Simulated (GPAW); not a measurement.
Runs of GPAW 26.7.0 on TaO3. The structure is cubic, space group Pm-3m (No. 221). Conventional cell: a = 3.960 Å, b = 3.960 Å, c = 3.960 Å, α = 90.00°, β = 90.00°, γ = 90.00°. Ta (site symmetry m-3m) has 6 O at 1.98 Å as nearest neighbours. Around O (site symmetry 4/mmm) lie 2 Ta at 1.98 Å. The cell comes from a database or a generator and needn't be the stable form of this composition.

| task | level | potentials or basis | cell | band path | band points | optimizer | fmax | max steps | gap on the mesh (eV) | pressure (GPa) | relaxed volume (Å³/atom) |
| --- | --- | --- | --- | --- | --- | --- | --- | --- | --- | --- | --- |
| band structure | LDA | the program's PAW data sets (release 1.2.1) made for this functional, pw | as given | GXMGRX,MR | 80 | - | - | - | - | (a) | - |
| relaxation of cell and atoms | PBEsol+D3(BJ)+ATM | PAW data sets generated in the run's folder for this functional, pw | relaxed | - | - | BFGS | 0.02 eV/Å | 60 | none | 0.0 | 15.03 |
| band structure | PBEsol | PAW data sets generated in the run's folder for this functional, pw | as given | GXMGRX,MR | 80 | - | - | - | - | -5.0 | - |
| relaxation of cell and atoms | PBEsol+D3(BJ) | PAW data sets generated in the run's folder for this functional, pw | relaxed | - | - | BFGS | 0.02 eV/Å | 60 | none | 0.0 | 15.02 |
| relaxation of cell and atoms | PBEsol+D3 | PAW data sets generated in the run's folder for this functional, pw | relaxed | - | - | BFGS | 0.02 eV/Å | 60 | none | 0.2 | 15.02 |

Alike in all rows: no spin polarisation; k mesh 7 × 7 × 7; cutoff (eV) 800; smearing fermi-dirac 0.05 eV.

Task: Estimate the missing entries.

Result: (a) -10.2.

Caveats: an odd number of electrons without spin polarisation forces a metal; a magnetic or distorted state may lie lower; the real-space grid changes only in steps as the cell moves (some runs); pairwise dispersion overbinds metals, which lowers pressure and volume (some runs).

A k mesh can miss the band edges, and the runs leave out spin-orbit coupling on Ta.

A gap of «none» marks a metal or a gap under the smearing width.

Not every run made on this cell is shown here.

Time and hardware: 5 timed runs behind this (inputs of 4 atoms) needed 79 s to 2.3 min of wall time each (median 1.7 min), on one thread of Arm Neoverse V2 or Intel Xeon Platinum 8259CL (Skylake/Cascade Lake). Of these: PBEsol+D3 cell relaxation, 79 s; PBEsol+D3(BJ) cell relaxation, 1.7 min; LDA band structure, 2.1 min; PBEsol band structure, 2.3 min. This isn't a like-for-like benchmark. The hosts were shared with other jobs, which can slow a run.
